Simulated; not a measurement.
# Ge2W (I4/mmm): band structure with PBEsol

Aim: the band structure of Ge2W with PBEsol.

Program: an electronic-structure code. These are calculated values, not measurements. Logs are shortened: lines on timing, memory, paths and dates and some standing lists are left out, and cuts for length are marked.

**1. The structure**

The structure is tetragonal, space group I4/mmm (No. 139). Conventional cell: a = 3.320 Å, b = 3.320 Å, c = 8.192 Å, α = 90.00°, β = 90.00°, γ = 90.00°. Around W (site symmetry 4/mmm) lie 10 Ge at 2.72 to 2.73 Å. Ge (site symmetry 4mm) has 5 Ge at 2.72 to 2.73 Å and 5 W at 2.72 to 2.73 Å as nearest neighbours.

**2. Band structure, PBEsol**

Input file input.yaml:

```yaml
crystal:
  lattice:
    - [-1.66, 1.66, 4.096]
    - [1.66, -1.66, 4.096]
    - [1.66, 1.66, -4.096]
  atoms:
    - { symbol: W, position: [0.0, 0.0, 0.0] }
    - { symbol: Ge, position: [0.6667, 0.6667, 0.0] }
    - { symbol: Ge, position: [0.3333, 0.3333, 0.0] }
hamiltonian:
  xc: pbesol
  pseudopotentials: { kind: paw }
kpoints:
  mp_grid: { grid: [11, 11, 11] }
  band_path:
    path:
      - [[0.0, 0.0, 0.0], [-0.5, 0.5, 0.0], [-0.5, 0.5, -0.0821232796], [-0.2910616398, 0.2910616398, -0.2910616398], [0.0, 0.0, 0.0], [0.5, 0.5, -0.5], [0.2910616398, 0.7089383602, -0.7089383602], [0.0, 0.5, -0.5], [-0.25, 0.75, -0.25], [0.0821232796, 0.9178767204, -0.5], [0.5, 0.5, -0.5]]
      - [[-0.5, 0.5, 0.0], [-0.25, 0.75, -0.25]]
    npoints: 14
scf:
  occupations: { method: fermi_dirac, width: 0.05 }
  n_extra_bands: 7
output:
  forces: true
  stress: true
  eigenvalues: true
  fatbands: true
  write_density: true
  write_potential: true
  elf: true
  volumetric_format: npy
```

Potentials or basis: built-in PAW.

The run is started by

```console
$ dft run input.yaml --threads 2 --pin off --max-ram 5632MiB --backend cpu --events-out ev --progress --plain --runs-dir out
```

The log of the run:

```text
Warning: RAYON_NUM_THREADS=2 ignored (pool sized by the plan → 2); use --threads N
scf.n_extra_bands = 7 over 21 filled bands (N_el = 42.0): the run solves 28 bands
Engine: dft, aarch64-unknown-linux-gnu
Pseudopotentials: kind: paw
Pseudopotential: W, paw, valence charge 14, recommended cutoff 420 eV (normal), W.paw
Pseudopotential: Ge, paw, valence charge 14, recommended cutoff 420 eV (normal), Ge.paw
Functional definition: PBEsol
  exchange = pbesol_x
  correlation = pbesol_c
Crystal: 3 atoms, lattice volume = 45.148 Å³
Basis set: ecut = 420 eV, 897 PW (Γ), exchange–correlation on 64×64×64 points (8 copies of the dense FFT grid, shifted against one another)
Bands: 28, of which v1, the nominal top of the filled ones, is band 21 counted from 1 (20 counted from 0)
Symmetry: 16 space group operations
Space group: I4/mmm (ITA 139), of the structure as read, at distance tolerance 3.6e-5 Å
k-points: 126 of 1331
Non-local potential: W, projectors of the file, l = 0: 3, l = 1: 2, l = 2: 2, l = 3: 1
Non-local potential: Ge, projectors of the file, l = 0: 2, l = 1: 2, l = 2: 3, l = 3: 1
PAW form: soft (Blöchl's): semilocal exchange-correlation on the pseudo side does not see the compensation charge
PAW frozen core: W, regenerated for the run's functional, and the local potential with it (the file was generated under x = pbe(κ = 0.804, μ = 0.2195149727645171), c = pbe(β = 0.06672455060314922))
PAW frozen core: Ge, regenerated for the run's functional, and the local potential with it (the file was generated under x = pbe(κ = 0.804, μ = 0.2195149727645171), c = pbe(β = 0.06672455060314922))
PAW one-centre angular grid: W, 590 points (default); XC on 64 Gauss nodes
PAW one-centre angular grid: Ge, 590 points (default); XC on 64 Gauss nodes
Initial density: superposition of atomic densities (neutral atoms: chi_scale 0, normalization atom), corrected by the library's trained network
Initial wavefunctions: pseudopotential atomic-orbital guess
Functional: x = pbesol(κ = 0.804, μ = 0.12345679012345678), c = pbesol(β = 0.046)
SCF iter   1: F=—  HF=-18763.634224 eV  |F-HF|=—  |Δ(HF+E_count)|=         —  Δρ=3.16e-3  dr2=2.92e-3  ethr=1.77e-3  ⟨swp⟩=5.8  Hψ=16329  notcnv=0  defer=74
preconditioner: auto → Kerker (q_TF=auto, 2.696 Å⁻¹)  [metal: Δε(μ)=0.010 eV  Ē_g=21.014 eV  σ=0.050 eV  W_gap=0.05  n_scr=14 (ndim 8)  ℏωp=32.2 eV  f_vac=0.000  D(μ)=0.97/eV (n_scr^D=2)]
SCF iter   2: F=—  HF=-18763.633441 eV  |F-HF|=—  |Δ(HF+E_count)|=   7.83e-4  Δρ=1.71e-3  dr2=5.79e-4  ethr=6.94e-6  ⟨swp⟩=2.0  Hψ=5848  notcnv=0  defer=87
SCF iter   3: F=—  HF=-18763.633511 eV  |F-HF|=—  |Δ(HF+E_count)|=   6.99e-5  Δρ=9.05e-4  dr2=2.01e-4  ethr=1.38e-6  ⟨swp⟩=1.0  Hψ=3338  notcnv=0  defer=87
SCF iter   4: F=—  HF=-18763.633513 eV  |F-HF|=—  |Δ(HF+E_count)|=   1.94e-6  Δρ=9.93e-5  dr2=2.88e-6  ethr=4.80e-7  ⟨swp⟩=2.2  Hψ=4428  notcnv=0  defer=87
SCF iter   5: F=—  HF=-18763.633517 eV  |F-HF|=—  |Δ(HF+E_count)|=   4.01e-6  Δρ=2.39e-5  dr2=2.00e-7  ethr=6.85e-9  ⟨swp⟩=2.0  Hψ=5349  notcnv=0  defer=87
SCF iter   6: F=-18763.633517 eV  HF=-18763.633517 eV  |F-HF|=2.10e-9  |Δ(HF+E_count)|=   9.96e-8  Δρ=6.87e-6  dr2=1.36e-8  ethr=2.38e-10  ⟨swp⟩=11.8  Hψ=21212  notcnv=0
SCF 1 converged in 6 iterations: F = -18763.633517 eV  dr2 = 1.36e-8
NSCF: frozen V_eff on 156 k-points
SCF converged after 6 iterations
Free energy (F): -18763.633517 eV
Harris-Foulkes:  -18763.633517 eV  (|F-HF|=2.10e-9)
Internal energy: -18763.625535 eV  (E = F + TS)
E sigma→0 (E₀):  -18763.629526 eV
Entropy (-TS):   -0.007982 eV (-2.661 meV/atom)
Fermi energy:    17.663819 eV
--- Per-component energies (eV) ---
  E_band       = -199.925893
  E_kinetic    = 678.533353
  E_local      = -4465.735991  (includes V_loc(G=0)·N_el)
  E_nonlocal   = 845.642593
  E_hartree    = 1934.856049
  E_xc         = -417.859341
  E_vxc        = -371.775827  (∫ρ·V_xc dr)
  E_paw        = -12395.963624  (= ΣΔE_a)
  E_vpaw       = -756.305478  (= ΣTr[D̂ρ^β])
  E_aug_tail   = 0.000581  (compensation charges beyond the density's cutoff)
  E_ewald      = -4945.156820
  E_core_change = 2.057665  (= ΣΔE_core)
  E_smearing   = -0.007982  (= −TS)
  E_closure    = -0.000000  (closes the sum)
  Σ components = -18763.633517   (vs F -18763.633517, Δ=0.00e0)
--- Forces (eV/Å), atoms counted from 1 ---
  atom   1  W      0.00000000     0.00000000     0.00000000
  atom   2  Ge     0.00000000    -0.00000000    -0.60974531
  atom   3  Ge     0.00000000    -0.00000000     0.60974531
  max |Σ_I F_I| component: 1.11e-16 eV/Å
--- Stress (GPa, compression-positive) ---
       -2.356623       0.000000      -0.000000
        0.000000      -2.356623       0.000000
       -0.000000       0.000000      -2.010180
  P = ⅓ Tr σ = -2.2411 GPa (-22.411 kbar)
--- Band table (eV; the first three rows and the last of 126) ---
  k-point 0: bands = ["-56.2964", "-20.5654", "-20.5253", "-20.5253", "-7.1274", "-7.1214", "-7.0685", "-7.0669", "-7.0669", "-7.0400", "-7.0137", "-7.0133", "-7.0133", "-6.9658", "3.5185", "11.3905", "12.7707", "14.8590", "15.0572", "15.0572", "18.4211", "19.8206", "21.2205", "21.2205", "21.6179", "22.3753", "22.9057", "22.9057"]
  k-point 1: bands = ["-56.2957", "-20.5631", "-20.5366", "-20.5355", "-7.1303", "-7.1152", "-7.0741", "-7.0729", "-7.0660", "-7.0322", "-7.0241", "-7.0142", "-7.0022", "-6.9632", "3.7668", "11.6219", "12.3383", "14.5558", "14.9124", "15.6138", "17.4253", "19.3185", "20.9417", "21.3202", "21.5399", "22.0401", "23.6950", "24.1163"]
  k-point 2: bands = ["-56.2937", "-20.5659", "-20.5629", "-20.5571", "-7.1430", "-7.1016", "-7.0837", "-7.0762", "-7.0606", "-7.0303", "-7.0215", "-7.0191", "-6.9940", "-6.9554", "4.4886", "11.7155", "12.1581", "13.4999", "15.0954", "15.6434", "16.0689", "19.2095", "20.9940", "21.3754", "21.4423", "21.8041", "24.8015", "25.2168"]
  k-point 125: bands = ["-56.2960", "-20.5724", "-20.5372", "-20.5244", "-7.1544", "-7.1272", "-7.1224", "-7.1059", "-7.0983", "-7.0089", "-6.9865", "-6.9785", "-6.9711", "-6.9608", "5.4782", "6.9071", "14.2390", "15.1839", "16.6375", "17.0263", "17.1583", "17.3049", "18.7639", "20.9426", "21.8985", "24.7166", "25.7715", "26.0854"]
```

Run time: 9.5 s. Hardware: 2 threads of Arm Neoverse V1, shared host; peak memory 0.44 GiB.

Results:

- Free energy: -18763.6335 eV
- Pressure: -2.2 GPa
- Largest force: 0.610 eV/Å
- Band gap on the k mesh: none (metal or under the smearing width)

Forces on the atoms (eV/Å):
```
W    0.000  0.000  0.000
Ge   0.000  0.000 -0.610
Ge   0.000  0.000  0.610
```

Levels at the corners of the path, in eV from the Fermi level:
| point | band 17 | band 18 | band 19 | band 20 | band 21 | band 22 | band 23 | band 24 | band 25 | band 26 |
| --- | --- | --- | --- | --- | --- | --- | --- | --- | --- | --- |
| Γ | -4.89 | -2.80 | -2.61 | -2.61 | 0.76 | 2.16 | 3.56 | 3.56 | 3.95 | 4.71 |
| X | -6.45 | -5.69 | -4.58 | -2.83 | -1.31 | 2.49 | 2.55 | 2.55 | 3.70 | 4.00 |
| Y | -5.57 | -4.72 | -4.44 | -2.71 | -1.86 | 1.68 | 2.02 | 2.41 | 4.86 | 5.26 |
| S | -7.32 | -2.65 | -2.39 | -2.27 | 0.04 | 1.73 | 3.36 | 3.50 | 4.19 | 4.36 |
| Γ | -4.89 | -2.80 | -2.61 | -2.61 | 0.76 | 2.16 | 3.56 | 3.56 | 3.95 | 4.71 |
| Z | -3.06 | -2.09 | -0.78 | -0.78 | -0.41 | -0.41 | 0.80 | 2.76 | 3.96 | 7.15 |
| S1 | -7.32 | -2.65 | -2.39 | -2.27 | 0.04 | 1.73 | 3.36 | 3.50 | 4.19 | 4.36 |
| N | -5.39 | -4.64 | -2.42 | -2.31 | -0.02 | 2.27 | 3.07 | 3.14 | 3.69 | 6.21 |
| P | -6.13 | -6.13 | -3.01 | -2.05 | -2.05 | -0.57 | 2.49 | 3.28 | 4.47 | 4.47 |
| Y1 | -5.57 | -4.72 | -4.44 | -2.71 | -1.86 | 1.68 | 2.02 | 2.41 | 4.86 | 5.26 |
| Z | -3.06 | -2.09 | -0.78 | -0.78 | -0.41 | -0.41 | 0.80 | 2.76 | 3.96 | 7.15 |
| X | -6.45 | -5.69 | -4.58 | -2.83 | -1.31 | 2.49 | 2.55 | 2.55 | 3.70 | 4.00 |
| P | -6.13 | -6.13 | -3.01 | -2.05 | -2.05 | -0.57 | 2.49 | 3.28 | 4.47 | 4.47 |

Caveat: spin-orbit coupling is left out, which moves the levels of the heavy elements; the cell's inner coordinates are idealised or old, which leaves forces on the atoms; the PAW data sets come from PBE, with cores solved anew for the run's functional, which leaves a small shift of forces and pressure.

**3. For comparison**

An earlier run on the cell as given: functional PBEsol; potentials or basis built-in PAW; cutoff 420 eV (not typed: the program's choice for these potentials); k mesh 11 × 11 × 11; occupations fermi-dirac, width 0.05 eV; no spin polarisation.

* Pressure: -2.2 GPa
* Largest force: 0.610 eV/Å
* Band gap on the k mesh: none (metal or under the smearing width)
